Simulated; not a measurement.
# C2H6FGaS: a spread of methods and bases

Aim: run C2H6FGaS under a spread of inputs, and see what each costs and gives.

Method: the settings change from run to run; program: unnamed code, Gaussian basis.

### Step 1. The geometry

The geometry comes from an earlier relaxation with PBE0-D4 in a triple-zeta def2 set; it is a stationary point, not always the lowest conformer.

SMILES `C[CH2][Ga]([F])[SH]`, 11 atoms, charge 0, spin multiplicity 1.

Atoms are counted from 1 here; the program's logs count them from 0.

Bond lengths: C1–C2 1.523 Å, C1–H6 1.093 Å, C1–H7 1.093 Å, C1–H8 1.093 Å, C2–Ga3 1.959 Å, C2–H9 1.094 Å, C2–H10 1.094 Å, Ga3–F4 1.759 Å, Ga3–S5 2.195 Å, S5–H11 1.344 Å. Angles: C2–C1–H6 111.2°, C2–C1–H7 111.8°, C2–C1–H8 111.8°, H6–C1–H7 107.2°, H6–C1–H8 107.2°, H7–C1–H8 107.3°, C1–C2–Ga3 114.5°, C1–C2–H9 111.4°, C1–C2–H10 111.4°, Ga3–C2–H9 106.5°, Ga3–C2–H10 106.6°, H9–C2–H10 105.9°, C2–Ga3–F4 119.5°, C2–Ga3–S5 129.1°, F4–Ga3–S5 111.4°, Ga3–S5–H11 92.9°.

### Step 2. r2SCAN50/def2-mTZVP

Set apart from the defaults: density fitting with cc-pVTZ-jkfit, D4 dispersion.

File in.yaml:

```yaml
crystal:
  periodic: [false, false, false]
  atoms:
    - {symbol: C, position_ang: [-0.691124, -0.333385, 1.174135]}
    - {symbol: C, position_ang: [0.472206, 0.514809, 0.678212]}
    - {symbol: Ga, position_ang: [0.800098, 0.397696, -1.249217]}
    - {symbol: F, position_ang: [2.095601, 1.346387, -1.968155]}
    - {symbol: S, position_ang: [-0.250615, -0.797340, -2.760524]}
    - {symbol: H, position_ang: [-0.825675, -0.228496, 2.254200]}
    - {symbol: H, position_ang: [-0.535295, -1.395737, 0.969971]}
    - {symbol: H, position_ang: [-1.633800, -0.045728, 0.701795]}
    - {symbol: H, position_ang: [0.318710, 1.574358, 0.904075]}
    - {symbol: H, position_ang: [1.408250, 0.236181, 1.171684]}
    - {symbol: H, position_ang: [-1.092955, -1.325646, -1.855576]}
basis:
  gaussian: {orbitals: def2-mTZVP, fitting: {mean_field: cc-pVTZ-jkfit}}
hamiltonian: {xc: {name: r2SCAN50}, dispersion: d4}
output: {forces: true}
```

Launch:

```console
$ dft run in.yaml --threads 4 --pin off --events-out ev --progress --plain --max-ram 10444MiB
```

The log of the run:

```text
Functional definition: r2SCAN50
  name "r2SCAN50"
  cite "Bursch, Neugebauer, Ehlert & Grimme, J. Chem. Phys. 156, 134105 (2022) doi:10.1063/5.0086040"
  cite "Furness, Kaplan, Ning, Perdew & Sun, J. Phys. Chem. Lett. 11, 8208 (2020) doi:10.1021/acs.jpclett.0c02405"
  cite "Furness, Kaplan, Ning, Perdew & Sun, J. Phys. Chem. Lett. 11, 9248 (2020) doi:10.1021/acs.jpclett.0c03077"
  parent r2scan
  parameter a = 0.5
  parameter k0 = 0.174
  parameter k1 = 0.065
  parameter a1 = 4.9479
  exchange = (1 - a)*r2scan_x(k0 = k0, k1 = k1, a1 = a1) + a*exact_x
  correlation = r2scan_c
745 factors; integrals over basis functions are off by at most 1.2e-1 eV
mean field evaluation 1: about -68094.0217 eV, gradient 5.7e1 eV
mean field evaluation 2: about -68094.2700 eV, gradient 6.0e1 eV
mean field evaluation 4: about -68100.3368 eV, gradient 2.0e0 eV
mean field evaluation 8: about -68100.3479 eV, gradient 3.0e-2 eV
mean field evaluation 16: about -68100.3479 eV, gradient 2.7e-5 eV
mean field -68100.34787100 eV, -2502.6416241857 hartree, gradient 2.7e-5 eV, S^2 0.000000; 0 other end points of the search recorded, 0 dependent functions left out
the calculation of the forces begins
reference -68100.34787856 eV, -2502.6416244632 hartree; 37, 37 occupied and 96, 96 virtual orbitals, 745 factors
Total energy: -68100.42858068 eV, -2502.6445902117 hartree
Atom 0 at    -0.691124    -0.333385     1.174135 Å, force    -0.044012    -0.028389     0.043654 eV/Å
Atom 1 at     0.472206     0.514809     0.678212 Å, force     0.085917     0.066246    -0.031233 eV/Å
Atom 2 at     0.800098     0.397696    -1.249217 Å, force     0.258881     0.182833    -0.185564 eV/Å
Atom 3 at     2.095601     1.346387    -1.968155 Å, force    -0.378114    -0.274518     0.227053 eV/Å
Atom 4 at    -0.250615    -0.797340    -2.760524 Å, force     0.053129     0.089970     0.225685 eV/Å
Atom 5 at    -0.825675    -0.228496     2.254200 Å, force     0.037372    -0.033908    -0.324627 eV/Å
Atom 6 at    -0.535295    -1.395737     0.969971 Å, force    -0.040658     0.302069     0.063470 eV/Å
Atom 7 at    -1.633800    -0.045728     0.701795 Å, force     0.268038    -0.077950     0.138566 eV/Å
Atom 8 at     0.318710     1.574358     0.904075 Å, force     0.028350    -0.306431    -0.009171 eV/Å
Atom 9 at     1.408250     0.236181     1.171684 Å, force    -0.285240     0.077617    -0.086940 eV/Å
Atom 10 at    -1.092955    -1.325646    -1.855576 Å, force     0.016339     0.002461    -0.060894 eV/Å
Dipole moment:    -0.406742    -0.202265     0.695373 e Å
```

It took 3.6 s on 4 threads of Arm Neoverse V1, shared host.

Largest force 0.520 eV/Å, dipole 3.99 D.

### Step 3. B2PLYP/ANO-RCC-VTZP

Set apart from the defaults: high accuracy.

in.yaml, as its differences from that of step 2:

```diff
@@ -15,4 +15,5 @@
 basis:
-  gaussian: {orbitals: def2-mTZVP, fitting: {mean_field: cc-pVTZ-jkfit}}
-hamiltonian: {xc: {name: r2SCAN50}, dispersion: d4}
+  gaussian: {orbitals: ANO-RCC-VTZP}
+hamiltonian: {xc: {name: B2PLYP}}
+accuracy: high
 output: {forces: true}
```

Launched as before.

The log of the run:

```text
Functional definition: B2PLYP
  name "B2PLYP"
  cite "Grimme, J. Chem. Phys. 124, 034108 (2006) doi:10.1063/1.2148954"
  cite "Becke, Phys. Rev. A 38, 3098 (1988) doi:10.1103/PhysRevA.38.3098"
  cite "Lee, Yang & Parr, Phys. Rev. B 37, 785 (1988) doi:10.1103/PhysRevB.37.785"
  parameter a = 0.53
  parameter c = 0.27
  exchange = (1 - a)*b88_x + a*exact_x
  correlation = (1 - c)*lyp_c + c*(mp2_os + mp2_ss)
4783 factors; integrals over basis functions are off by at most 4.2e-9 eV
mean field evaluation 1: about -68624.5863 eV, gradient 5.9e1 eV
mean field evaluation 2: about -68624.8931 eV, gradient 5.9e1 eV
mean field evaluation 4: about -68631.5725 eV, gradient 9.2e0 eV
mean field evaluation 8: about -68631.6961 eV, gradient 6.6e-1 eV
mean field evaluation 16: about -68631.6970 eV, gradient 1.6e-4 eV
mean field -68631.69704936 eV, -2522.1683463290 hartree, gradient 3.2e-8 eV, S^2 0.000000; 0 other end points of the search recorded, 0 dependent functions left out
17 core orbitals not correlated: weight in the atoms' cores, before any rotation towards them, 1.000 or more for the frozen orbitals, at most 0.000 for the correlated occupied ones
reference -68631.69708287 eV, -2522.1683475604 hartree; 20, 20 occupied and 214, 214 virtual orbitals, 4783 factors
second order -41.16082865 eV of doubles, -0.00000000 eV of singles
the calculation of the forces begins
Total energy: -68642.81050661 eV, -2522.5767583497 hartree
Relativity: scalar
Atom 0 at    -0.691124    -0.333385     1.174135 Å, force    -0.236838    -0.176476     0.086718 eV/Å
Atom 1 at     0.472206     0.514809     0.678212 Å, force     0.236565     0.195899    -0.000381 eV/Å
Atom 2 at     0.800098     0.397696    -1.249217 Å, force    -0.078558    -0.037487     0.137685 eV/Å
Atom 3 at     2.095601     1.346387    -1.968155 Å, force     0.044485     0.031609    -0.023402 eV/Å
Atom 4 at    -0.250615    -0.797340    -2.760524 Å, force    -0.038592    -0.033915    -0.002608 eV/Å
Atom 5 at    -0.825675    -0.228496     2.254200 Å, force     0.027302    -0.001042    -0.117132 eV/Å
Atom 6 at    -0.535295    -1.395737     0.969971 Å, force    -0.012909     0.113543     0.021804 eV/Å
Atom 7 at    -1.633800    -0.045728     0.701795 Å, force     0.101904    -0.027714     0.049771 eV/Å
Atom 8 at     0.318710     1.574358     0.904075 Å, force     0.011432    -0.109191    -0.040078 eV/Å
Atom 9 at     1.408250     0.236181     1.171684 Å, force    -0.094158     0.019997    -0.067349 eV/Å
Atom 10 at    -1.092955    -1.325646    -1.855576 Å, force     0.039367     0.024778    -0.045028 eV/Å
Dipole moment:    -0.395483    -0.203665     0.639841 e Å
```

It took 6.4 min on 4 threads of Arm Neoverse V1, shared host; peak memory 2.8 GiB.

Largest force 0.308 eV/Å, dipole 3.74 D.

### Step 4. revPBE0/def2-mTZVP

This run has D3(BJ) with three-body dispersion, relativity set to none.

in.yaml, as its differences from that of step 3:

```diff
@@ -15,5 +15,3 @@
 basis:
-  gaussian: {orbitals: ANO-RCC-VTZP}
-hamiltonian: {xc: {name: B2PLYP}}
-accuracy: high
-output: {forces: true}
+  gaussian: {orbitals: def2-mTZVP}
+hamiltonian: {xc: {name: revPBE0}, dispersion: d3bjatm, pseudopotentials: {relativity: none}}
```

Same command.

The log of the run:

```text
Functional definition: revPBE0
  name "revPBE0"
  cite "Zhang & Yang, Phys. Rev. Lett. 80, 890 (1998) doi:10.1103/PhysRevLett.80.890"
  cite "Adamo & Barone, J. Chem. Phys. 110, 6158 (1999) doi:10.1063/1.478522"
  cite "Perdew, Burke & Ernzerhof, Phys. Rev. Lett. 77, 3865 (1996) doi:10.1103/PhysRevLett.77.3865"
  parameter a = 0.25
  parameter kappa = 1.245
  parameter beta = 0.06672455060314922
  exchange = (1 - a)*pbe_x(kappa = kappa, mu = beta*pi^2/3) + a*exact_x
  correlation = pbe_c(beta = beta)
1238 factors; integrals over basis functions are off by at most 1.1e-3 eV
mean field evaluation 1: about -68088.7127 eV, gradient 7.1e1 eV
mean field evaluation 2: about -68079.2745 eV, gradient 1.0e2 eV
mean field evaluation 4: about -68098.5009 eV, gradient 5.0e0 eV
mean field evaluation 8: about -68098.6721 eV, gradient 3.5e-1 eV
mean field evaluation 16: about -68098.6724 eV, gradient 6.9e-5 eV
mean field -68098.67238216 eV, -2502.5800511064 hartree, gradient 2.9e-5 eV, S^2 0.000000; 0 other end points of the search recorded, 0 dependent functions left out
reference -68098.67242346 eV, -2502.5800526241 hartree; 37, 37 occupied and 96, 96 virtual orbitals, 1238 factors
Total energy: -68099.15371059 eV, -2502.5977395998 hartree
```

It took 1.9 s on 4 threads of Arm Neoverse V1, shared host.

### Step 5. B2GP-PLYP/6-31G

Options: atoms shaken by 0.08 Å, high accuracy.

File in.yaml:

```yaml
crystal:
  periodic: [false, false, false]
  atoms:
    - {symbol: C, position_ang: [-0.766662, -0.362242, 1.257506]}
    - {symbol: C, position_ang: [0.451260, 0.434288, 0.729275]}
    - {symbol: Ga, position_ang: [0.904061, 0.347841, -1.402523]}
    - {symbol: F, position_ang: [2.141786, 1.393277, -1.935936]}
    - {symbol: S, position_ang: [-0.127532, -0.885560, -2.729142]}
    - {symbol: H, position_ang: [-0.897588, -0.295829, 2.328957]}
    - {symbol: H, position_ang: [-0.474464, -1.437996, 1.028748]}
    - {symbol: H, position_ang: [-1.593579, -0.108071, 0.648750]}
    - {symbol: H, position_ang: [0.373804, 1.570572, 0.885786]}
    - {symbol: H, position_ang: [1.437243, 0.183944, 1.161233]}
    - {symbol: H, position_ang: [-1.117929, -1.380278, -1.834825]}
basis:
  gaussian: {orbitals: 6-31G}
hamiltonian: {xc: {name: B2GP-PLYP}}
accuracy: high
```

The command is unchanged.

The log of the run:

```text
Functional definition: B2GP-PLYP
  name "B2GP-PLYP"
  cite "Karton, Tarnopolsky, Lamère, Schatz & Martin, J. Phys. Chem. A 112, 12868 (2008) doi:10.1021/jp801805p"
  cite "Becke, Phys. Rev. A 38, 3098 (1988) doi:10.1103/PhysRevA.38.3098"
  cite "Lee, Yang & Parr, Phys. Rev. B 37, 785 (1988) doi:10.1103/PhysRevB.37.785"
  parameter a = 0.65
  parameter c = 0.36
  exchange = (1 - a)*b88_x + a*exact_x
  correlation = (1 - c)*lyp_c + c*(mp2_os + mp2_ss)
1855 factors; integrals over basis functions are off by at most 6.3e-9 eV
mean field evaluation 1: about -68054.2786 eV, gradient 4.3e1 eV
mean field evaluation 2: about -68054.3430 eV, gradient 4.3e1 eV
mean field evaluation 4: about -68058.3614 eV, gradient 3.8e0 eV
mean field evaluation 8: about -68058.3950 eV, gradient 9.9e-2 eV
mean field evaluation 16: about -68058.3950 eV, gradient 3.0e-5 eV
mean field -68058.39502483 eV, -2501.0998855255 hartree, gradient 5.0e-8 eV, S^2 0.000000; 0 other end points of the search recorded, 0 dependent functions left out
17 core orbitals not correlated: weight in the atoms' cores, before any rotation towards them, 1.000 or more for the frozen orbitals, at most 0.000 for the correlated occupied ones
reference -68058.39504588 eV, -2501.0998862992 hartree; 20, 20 occupied and 44, 44 virtual orbitals, 1855 factors
second order -18.18872446 eV of doubles, -0.00000000 eV of singles
Total energy: -68064.94298669 eV, -2501.3405186854 hartree
```

Wall time 4.5 s (4 threads of Arm Neoverse V1, shared host).

(Continued in part 2 of 2.)
